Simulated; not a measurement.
# GaP: tests of the settings, part 3 of 4

Aim, for GaP: test the fraction of exact exchange in HSE06, then see how the k mesh of HSE06 moves the results.

DFT PBE, scalar-relativistic, plane waves, PAW for the base; runs at other levels say so in their headings and inputs. Earlier steps stand in the parts before. Steps at another level of theory say so in their titles or inputs.

### Step 6. Fraction of exact exchange in HSE06 set to 0.5

input.yaml

```yaml
crystal:
  lattice:
    - [1.9430151755, 1.1218003346, 6.4308101003]
    - [-1.9430151755, 1.1218003346, 6.4308101003]
    - [0.0, -2.2436006692, 6.4308101003]
  atoms:
    - { symbol: Ga, position: [0.435372, 0.435372, 0.435372] }
    - { symbol: Ga, position: [0.564628, 0.564628, 0.564628] }
    - { symbol: P, position: [0.057389, 0.057389, 0.057389] }
    - { symbol: P, position: [0.942611, 0.942611, 0.942611] }
basis:
  ecutwfc: 420
kpoints:
  mp_grid: { grid: [6, 6, 6] }
hamiltonian:
  xc: { preset: hse06, exx: 0.5 }
scf:
  occupations: { method: gaussian, width: 0.02 }
output:
  forces: true
  stress: true
  eigenvalues: true
```

The run is started by

```
dft run input.yaml --threads 1 --pin off --max-ram 2560MiB --backend cpu --events-out ev --progress --plain --runs-dir out
```

The program printed:

```text
Warning: output.stress: scf.convergence.dr2_threshold = 1e-7 eV (the SCF's general default) is looser than the 4e-10 eV advised for a printed stress (1e-10 eV for each atom of the cell: 4). What an SCF threshold leaves in a stress goes as its square root, and in the free energy as the threshold itself, and one threshold admits the most on a small cell: of the crystals measured, under no hybrid functional and no lock of the moments, on runs that ended without the residual-converged pass, on stresses that held no estimate of that error, the worst erred by over 100 MPa in a component at 1e-7 eV an atom and by under 5 at 1e-10. Set scf.convergence.dr2_threshold to 4e-10 eV or tighter. The threshold is an SCF's pass mark: one that does not reach it within its budget of iterations ends unconverged, or closes short of it on a stop that the run arms, and scf.convergence.dr2_threshold's page says what that costs each kind of run
Warning: output.stress: scf.exx.energy_threshold = 1e-6 eV is looser than the 4e-8 eV advised for a stress under a hybrid functional (1e-8 eV for each atom of the cell: 4). Every SCF of the exchange loop can meet its threshold on dr2 while the loop round them stops early: no threshold on dr2 bounds what that leaves in the stress. Set scf.exx.energy_threshold to 4e-8 eV or tighter. The threshold is the loop's pass mark: a loop that does not reach it within its budget of cycles ends unconverged, and scf.exx.energy_threshold's page has the law
Warning: RAYON_NUM_THREADS=1 ignored (pool sized by the plan → 1); use --threads N
basis.fft_grid_basis auto: the FFT boxes are laid along the combinations [[1, 0, -1], [0, 1, -1], [0, 0, 1]] of the cell's own vectors, 3.886, 3.886 and 6.811 Å long. The dense box has 27×27×48 points. Along the cell's own vectors, as sized, it would have 48×48×48, 3.16 times as many. Of the 12 symmetry operations that the crystal satisfies within crystal.symmetry.tolerance (time reversal apart; of a slab, those that keep its plane) the dense box along the cell's own vectors carries 12, and the one as laid loses 8 of those. basis.fft_grid_basis: typed keeps the cell's own vectors: state it where this run's energies or levels are differenced outside the engine with another run's, or held beside a run that keeps those vectors.
Engine: dft, x86_64-unknown-linux-gnu
Pseudopotentials: kind: paw
Pseudopotential: Ga, paw, valence charge 13, recommended cutoff 420 eV (normal), Ga.paw
Pseudopotential: P, paw, valence charge 5, recommended cutoff 420 eV (normal), P.paw
Functional definition: unnamed
  parameter a_1 = 0.5
  parameter omega_1 = 0.20786987370883472/angstrom
  exchange = pbe_x + (-a_1)*pbe_x_sr(omega_1) + a_1*exact_x_sr(omega_1)
  correlation = pbe_c
Crystal: 4 atoms, lattice volume = 84.102 Å³
Basis set: ecut = 420 eV, 1677 PW (Γ), FFT grids on a1−a3, a2−a3, a3, exchange–correlation on 54×54×96 points (8 copies of the dense FFT grid, shifted against one another)
Bands: 22, of which v1, the nominal top of the filled ones, is band 18 counted from 1 (17 counted from 0)
Symmetry: 12 space group operations
Space group: R-3m (ITA 166), of the structure as read, at distance tolerance 4.4e-5 Å
k-points: 32 of 216
Non-local potential: Ga, projectors of the file, l = 0: 2, l = 1: 2, l = 2: 3, l = 3: 1
Non-local potential: P, projectors of the file, l = 0: 2, l = 1: 2, l = 2: 2
PAW form: soft (Blöchl's): semilocal exchange-correlation on the pseudo side does not see the compensation charge
PAW frozen core: Ga, regenerated for the run's functional, and the local potential with it (the file was generated under x = pbe(κ = 0.804, μ = 0.2195149727645171), c = pbe(β = 0.06672455060314922))
PAW frozen core: P, regenerated for the run's functional, and the local potential with it (the file was generated under x = pbe(κ = 0.804, μ = 0.2195149727645171), c = pbe(β = 0.06672455060314922))
PAW one-centre angular grid: Ga, 590 points (default); XC on 64 Gauss nodes
PAW one-centre angular grid: P, 110 points (default); XC on 64 Gauss nodes
Initial density: superposition of atomic densities (neutral atoms: chi_scale 0, normalization atom), corrected by the library's trained network
Initial wavefunctions: pseudopotential atomic-orbital guess
Functional: x = pbe(κ = 0.804, μ = 0.2195149727645171), c = pbe(β = 0.06672455060314922), warm-up for x = pbe(κ = 0.804, μ = 0.2195149727645171) + 0.5 (exact − pbe) at short range (hse, ω = 0.20786987370883472 Å⁻¹), c = pbe(β = 0.06672455060314922)
SCF iter   1: F=—  HF=-9078.582575 eV  |F-HF|=—  |Δ(HF+E_count)|=         —  Δρ=3.02e-3  dr2=2.57e-2  ethr=1.77e-3  ⟨swp⟩=8.5  Hψ=3122  notcnv=0
preconditioner: auto → none  [insulator: Δε(μ)=0.789 eV  Ē_g=13.645 eV  σ=0.020 eV  W_gap=1.00  n_scr=22 (ndim 8)  ℏωp=24.3 eV  f_vac=0.016  D(μ)=0.00/eV (n_scr^D=0)]
SCF iter   2: F=—  HF=-9078.581435 eV  |F-HF|=—  |Δ(HF+E_count)|=   1.14e-3  Δρ=2.09e-3  dr2=1.86e-2  ethr=7.13e-5  ⟨swp⟩=5.4  Hψ=2109  notcnv=0  defer=21
iter 3 solved again at ethr=4.55e-7 eV; its pass at ethr=5.18e-5 eV (dr2=1.64e-4 eV) is discarded
SCF iter   3: F=—  HF=-9078.577035 eV  |F-HF|=—  |Δ(HF+E_count)|=   4.40e-3  Δρ=4.66e-4  dr2=1.65e-4  ethr=4.55e-7  ⟨swp⟩=4.1  Hψ=3964  notcnv=0  defer=2
SCF iter   4: F=-9078.577208 eV  HF=-9078.577173 eV  |F-HF|=3.47e-5  |Δ(HF+E_count)|=   1.38e-4  Δρ=1.72e-4  dr2=1.63e-5  ethr=4.55e-7  ⟨swp⟩=3.0  Hψ=1544  notcnv=0  defer=1
SCF 1 stopped early in 4 iterations: F = -9078.577208 eV  dr2 = 1.63e-5
Initial density: handed on by an earlier stage of this run
Initial wavefunctions: those handed on with the density
Functional: x = pbe(κ = 0.804, μ = 0.2195149727645171) + 0.5 (exact − pbe) at short range (hse, ω = 0.20786987370883472 Å⁻¹), c = pbe(β = 0.06672455060314922)
Exchange kernel: α = 0.5000, screened, ω = 0.2079 Å⁻¹, Wigner–Seitz truncation, v(0) = 1046.7011 eV·Å³, q-mesh 6×6×6, nearest image of the exchange supercell L = 23.32 Å, pair-density grid 24×24×45, without the augmentation charges, whose exchange is taken in its separable form by FFT convolution over the k-point mesh (the finest that the files' search goes to), smooth part of the exact exchange by density-matrix convolution
Frozen-core exchange: fock
SCF iter   1: F=—  HF=-9082.902543 eV  |F-HF|=—  |Δ(HF+E_count)|=         —  Δρ=2.18e-2  dr2=1.69e-1  ethr=4.52e-7  ⟨swp⟩=8.8  Hψ=4189  notcnv=0
preconditioner: auto → none  [insulator: Δε(μ)=2.009 eV  Ē_g=18.945 eV  σ=0.020 eV  W_gap=1.00  n_scr=22 (ndim 8)  ℏωp=24.3 eV  f_vac=0.011  D(μ)=0.00/eV (n_scr^D=0)]
SCF iter   2: F=—  HF=-9082.803556 eV  |F-HF|=—  |Δ(HF+E_count)|=   9.90e-2  Δρ=4.79e-3  dr2=2.81e-2  ethr=4.52e-7  ⟨swp⟩=5.0  Hψ=3242  notcnv=0
SCF iter   3: F=—  HF=-9082.907244 eV  |F-HF|=—  |Δ(HF+E_count)|=   1.04e-1  Δρ=6.84e-3  dr2=1.55e-2  ethr=4.52e-7  ⟨swp⟩=5.0  Hψ=3335  notcnv=0
SCF iter   4: F=—  HF=-9082.903726 eV  |F-HF|=—  |Δ(HF+E_count)|=   3.52e-3  Δρ=2.14e-3  dr2=2.41e-3  ethr=4.52e-7  ⟨swp⟩=4.0  Hψ=2527  notcnv=0
SCF iter   5: F=—  HF=-9082.910117 eV  |F-HF|=—  |Δ(HF+E_count)|=   6.39e-3  Δρ=1.24e-3  dr2=7.58e-4  ethr=4.52e-7  ⟨swp⟩=4.8  Hψ=2746  notcnv=0
SCF iter   6: F=—  HF=-9082.909801 eV  |F-HF|=—  |Δ(HF+E_count)|=   3.16e-4  Δρ=1.40e-4  dr2=1.34e-4  ethr=4.52e-7  ⟨swp⟩=4.0  Hψ=2224  notcnv=0
SCF iter   7: F=-9082.910152 eV  HF=-9082.910172 eV  |F-HF|=2.03e-5  |Δ(HF+E_count)|=   3.71e-4  Δρ=2.09e-4  dr2=3.51e-5  ethr=1.64e-7  ⟨swp⟩=4.1  Hψ=2267  notcnv=0
SCF 2 stopped early in 7 iterations: F = -9082.910152 eV  dr2 = 3.51e-5
  Residual-converged pass: ⟨swp⟩=3.8  Hψ=2021  notcnv=0  max |occ|·‖R‖ = 6.5e-6 eV (tolerance 6.7e-6 eV)  dr2=3.50e-5  dr2_onsite=3.07e-6  max |Δocc| = 0.0e0
hybrid outer 1: dexx = +1.409e-1 eV, tail = 8.04e-4 eV
Exchange kernel: α = 0.5000, screened, ω = 0.2079 Å⁻¹, Wigner–Seitz truncation, v(0) = 1046.7011 eV·Å³, q-mesh 6×6×6, nearest image of the exchange supercell L = 23.32 Å, pair-density grid 24×24×45, without the augmentation charges, whose exchange is taken in its separable form by FFT convolution over the k-point mesh (the finest that the files' search goes to), smooth part of the exact exchange by density-matrix convolution
Frozen-core exchange: fock
SCF iter   1: F=—  HF=-9082.908250 eV  |F-HF|=—  |Δ(HF+E_count)|=         —  Δρ=1.43e-4  dr2=3.22e-5  ethr=1.12e-5  ⟨swp⟩=4.5  Hψ=1634  notcnv=0
preconditioner: auto → none  [insulator: Δε(μ)=2.154 eV  Ē_g=18.590 eV  σ=0.020 eV  W_gap=1.00  n_scr=22 (ndim 8)  ℏωp=24.3 eV  f_vac=0.012  D(μ)=0.00/eV (n_scr^D=0)]
SCF iter   2: F=—  HF=-9082.908293 eV  |F-HF|=—  |Δ(HF+E_count)|=   4.26e-5  Δρ=1.22e-4  dr2=1.72e-5  ethr=5.95e-8  ⟨swp⟩=4.2  Hψ=2285  notcnv=0
SCF iter   3: F=—  HF=-9082.908290 eV  |F-HF|=—  |Δ(HF+E_count)|=   2.85e-6  Δρ=6.58e-5  dr2=3.05e-6  ethr=4.39e-8  ⟨swp⟩=3.2  Hψ=1408  notcnv=0  defer=2
SCF iter   4: F=—  HF=-9082.908289 eV  |F-HF|=—  |Δ(HF+E_count)|=   2.97e-7  Δρ=2.44e-5  dr2=1.36e-6  ethr=8.26e-9  ⟨swp⟩=4.0  Hψ=1690  notcnv=0  defer=6
SCF iter   5: F=—  HF=-9082.908289 eV  |F-HF|=—  |Δ(HF+E_count)|=   4.72e-7  Δρ=5.23e-6  dr2=7.10e-8  ethr=3.47e-9  ⟨swp⟩=3.4  Hψ=1531  notcnv=0  defer=5
SCF iter   6: F=—  HF=-9082.908289 eV  |F-HF|=—  |Δ(HF+E_count)|=   1.23e-8  Δρ=1.91e-6  dr2=6.70e-9  ethr=1.87e-10  ⟨swp⟩=4.3  Hψ=2407  notcnv=0  defer=3
SCF iter   7: F=—  HF=-9082.908289 eV  |F-HF|=—  |Δ(HF+E_count)|=  3.87e-10  Δρ=1.08e-6  dr2=1.53e-9  ethr=1.17e-11  ⟨swp⟩=4.8  Hψ=1860  notcnv=0  defer=16
SCF iter   8: F=-9082.908289 eV  HF=-9082.908289 eV  |F-HF|=6.18e-11  |Δ(HF+E_count)|=  1.86e-10  Δρ=2.88e-7  dr2=8.62e-11  ethr=3.05e-12  ⟨swp⟩=3.8  Hψ=1982  notcnv=0  defer=8
SCF 3 converged in 8 iterations: F = -9082.908289 eV  dr2 = 8.62e-11
  Residual-converged pass: ⟨swp⟩=2.8  Hψ=1331  notcnv=0  max |occ|·‖R‖ = 6.2e-7 eV (tolerance 6.3e-7 eV)  dr2=8.45e-11  dr2_onsite=1.96e-12  max |Δocc| = 0.0e0
hybrid outer 2: dexx = +4.792e-5 eV, tail = 1.50e-6 eV, Δε = 1.22e-2 eV (about 6.19e-4 eV left of the loop's levels), ΔF = 9.82e-3 eV/Å (tail 5.02e-3)
Exchange kernel: α = 0.5000, screened, ω = 0.2079 Å⁻¹, Wigner–Seitz truncation, v(0) = 1046.7011 eV·Å³, q-mesh 6×6×6, nearest image of the exchange supercell L = 23.32 Å, pair-density grid 24×24×45, without the augmentation charges, whose exchange is taken in its separable form by FFT convolution over the k-point mesh (the finest that the files' search goes to), smooth part of the exact exchange by density-matrix convolution
Frozen-core exchange: fock
SCF iter   1: F=—  HF=-9082.908283 eV  |F-HF|=—  |Δ(HF+E_count)|=         —  Δρ=1.62e-5  dr2=1.63e-7  ethr=2.08e-8  ⟨swp⟩=5.6  Hψ=1720  notcnv=0
preconditioner: auto → none  [insulator: Δε(μ)=2.157 eV  Ē_g=18.586 eV  σ=0.020 eV  W_gap=1.00  n_scr=22 (ndim 8)  ℏωp=24.3 eV  f_vac=0.012  D(μ)=0.00/eV (n_scr^D=0)]
SCF iter   2: F=—  HF=-9082.908283 eV  |F-HF|=—  |Δ(HF+E_count)|=   9.05e-8  Δρ=1.00e-5  dr2=5.58e-8  ethr=3.47e-10  ⟨swp⟩=4.2  Hψ=2226  notcnv=0  defer=2
SCF iter   3: F=—  HF=-9082.908283 eV  |F-HF|=—  |Δ(HF+E_count)|=   5.42e-9  Δρ=1.40e-6  dr2=3.78e-9  ethr=1.46e-10  ⟨swp⟩=3.4  Hψ=1891  notcnv=0  defer=5
SCF iter   4: F=-9082.908283 eV  HF=-9082.908283 eV  |F-HF|=3.91e-10  |Δ(HF+E_count)|=  6.37e-11  Δρ=6.71e-7  dr2=5.17e-10  ethr=6.87e-12  ⟨swp⟩=3.8  Hψ=2000  notcnv=0  defer=8
SCF 4 converged in 4 iterations: F = -9082.908283 eV  dr2 = 5.17e-10
  Residual-converged pass: ⟨swp⟩=3.0  Hψ=1358  notcnv=0  max |occ|·‖R‖ = 8.0e-7 eV (tolerance 8.1e-7 eV)  dr2=5.23e-10  dr2_onsite=3.04e-10  max |Δocc| = 0.0e0
hybrid outer 3: dexx = +1.507e-7 eV, tail = 5.15e-9 eV, Δε = 4.75e-4 eV (about 3.29e-5 eV left of the loop's levels), ΔF = 1.57e-3 eV/Å (tail 3.75e-4)
hybrid SCF converged: 3 outer / 19 inner (+4 warm-up), last move |dexx| = 1.51e-7 eV, tail = 5.15e-9 eV
Stability not checked: this state was not tested for a lower state beside it, because the functional holds exact exchange (a hybrid, or Hartree-Fock), whose exchange loop this test does not read (fock_operator; see scf.lower_state_search)
Free energy (F): -9082.908283 eV
Frozen-core exchange: fock
Harris-Foulkes:  -9082.908283 eV  (|F-HF|=3.91e-10)
Internal energy: -9082.908283 eV  (E = F + TS)
E sigma→0 (E₀):  -9082.908283 eV
Fermi energy:    7.163718 eV
--- Per-component energies (eV) ---
  E_band       = -276.325820
  E_kinetic    = 367.376370
  E_local      = -4531.154519  (includes V_loc(G=0)·N_el)
  E_nonlocal   = 919.172617
  E_hartree    = 2107.962713
  E_xc         = -161.589503
  E_vxc        = -145.861443  (∫ρ·V_xc dr)
  E_exx        = -225.458878  (= α·E_x^exact, valence–valence)
  E_paw        = -4999.267493  (= ΣΔE_a)
  E_vpaw       = -650.866141  (= ΣTr[D̂ρ^β])
  E_aug_tail   = -0.000219  (compensation charges beyond the density's cutoff)
  E_ewald      = -2559.976375
  E_core_change = 0.027006  (= ΣΔE_core)
  E_smearing   = -0.000000  (= −TS)
  E_closure    = -0.000001  (closes the sum)
  Σ components = -9082.908283   (vs F -9082.908283, Δ=0.00e0)
--- Forces (eV/Å), atoms counted from 1 ---
  atom   1  Ga     0.00000000     0.00000000    -0.05973492
  atom   2  Ga    -0.00000000    -0.00000000     0.05973492
  atom   3  P     -0.00000000     0.00000000    -0.17382092
  atom   4  P      0.00000000    -0.00000000     0.17382092
  max |Σ_I F_I| component: 5.55e-17 eV/Å
--- Stress (GPa, compression-positive) ---
       -3.305401       0.000000       0.000000
        0.000000      -3.305401       0.000000
        0.000000       0.000000      -3.482111
  P = ⅓ Tr σ = -3.3643 GPa (-33.643 kbar)
--- Band table (eV; the first three rows and the last of 32) ---
  k-point 0: bands = ["-13.7858", "-13.6883", "-13.6883", "-13.6765", "-13.6765", "-13.6141", "-13.6141", "-13.4901", "-13.4901", "-13.4481", "-9.6786", "-6.4292", "-2.2670", "3.9924", "3.9924", "5.9211", "6.0855", "6.0855", "8.8261", "9.6190", "10.6650", "11.5523"]
  k-point 1: bands = ["-13.7813", "-13.7027", "-13.6848", "-13.6843", "-13.6675", "-13.6169", "-13.6098", "-13.4953", "-13.4914", "-13.4354", "-9.3755", "-6.1258", "-2.0536", "2.3715", "3.6189", "3.9647", "5.4237", "5.4326", "10.0361", "10.3686", "10.5777", "12.2689"]
  k-point 2: bands = ["-13.7727", "-13.7316", "-13.6972", "-13.6797", "-13.6497", "-13.6234", "-13.5994", "-13.5033", "-13.4939", "-13.4138", "-8.6213", "-5.3465", "-2.0029", "0.8359", "1.1488", "3.0121", "4.1528", "4.4848", "9.4829", "10.3883", "11.3286", "12.5718"]
  k-point 31: bands = ["-13.7855", "-13.6864", "-13.6864", "-13.6782", "-13.6782", "-13.6151", "-13.6151", "-13.4890", "-13.4890", "-13.4490", "-9.4380", "-7.2567", "0.3246", "1.9475", "4.0986", "4.0986", "5.8280", "5.8280", "8.8604", "10.3550", "11.7364", "11.7364"]
```

Wall time 1.8 min (1 thread of Intel Xeon 6975P-C (Granite Rapids), shared host); peak memory 2.4 GiB.

Read-out: -2270.7271 eV/atom at zero smearing, pressure -3.36 GPa, largest force 0.174 eV/Å and a gap of 2.16 eV on the mesh.

### Step 7. Summary: the fraction of exact exchange in HSE06

The atoms stay where they are; pressure is positive in compression.

| fraction of exact exchange in HSE06 | gap on the mesh (eV) | pressure (GPa) | largest force (eV/Å) | CPU time | time against the first |
| --- | --- | --- | --- | --- | --- |
| 0.05 | 0.95 | -0.3 | 0.040 | 87 s | 1 |
| 0.25 | 1.46 | -1.8 | 0.061 | 90 s | 1 |
| 0.35 | 1.73 | -2.4 | 0.107 | 1.7 min | 1.2 |
| 0.5 | 2.16 | -3.4 | 0.174 | 1.8 min | 1.3 |

CPU times come from a shared host, so they are rough.

(Part 3 of 4 ends here.)
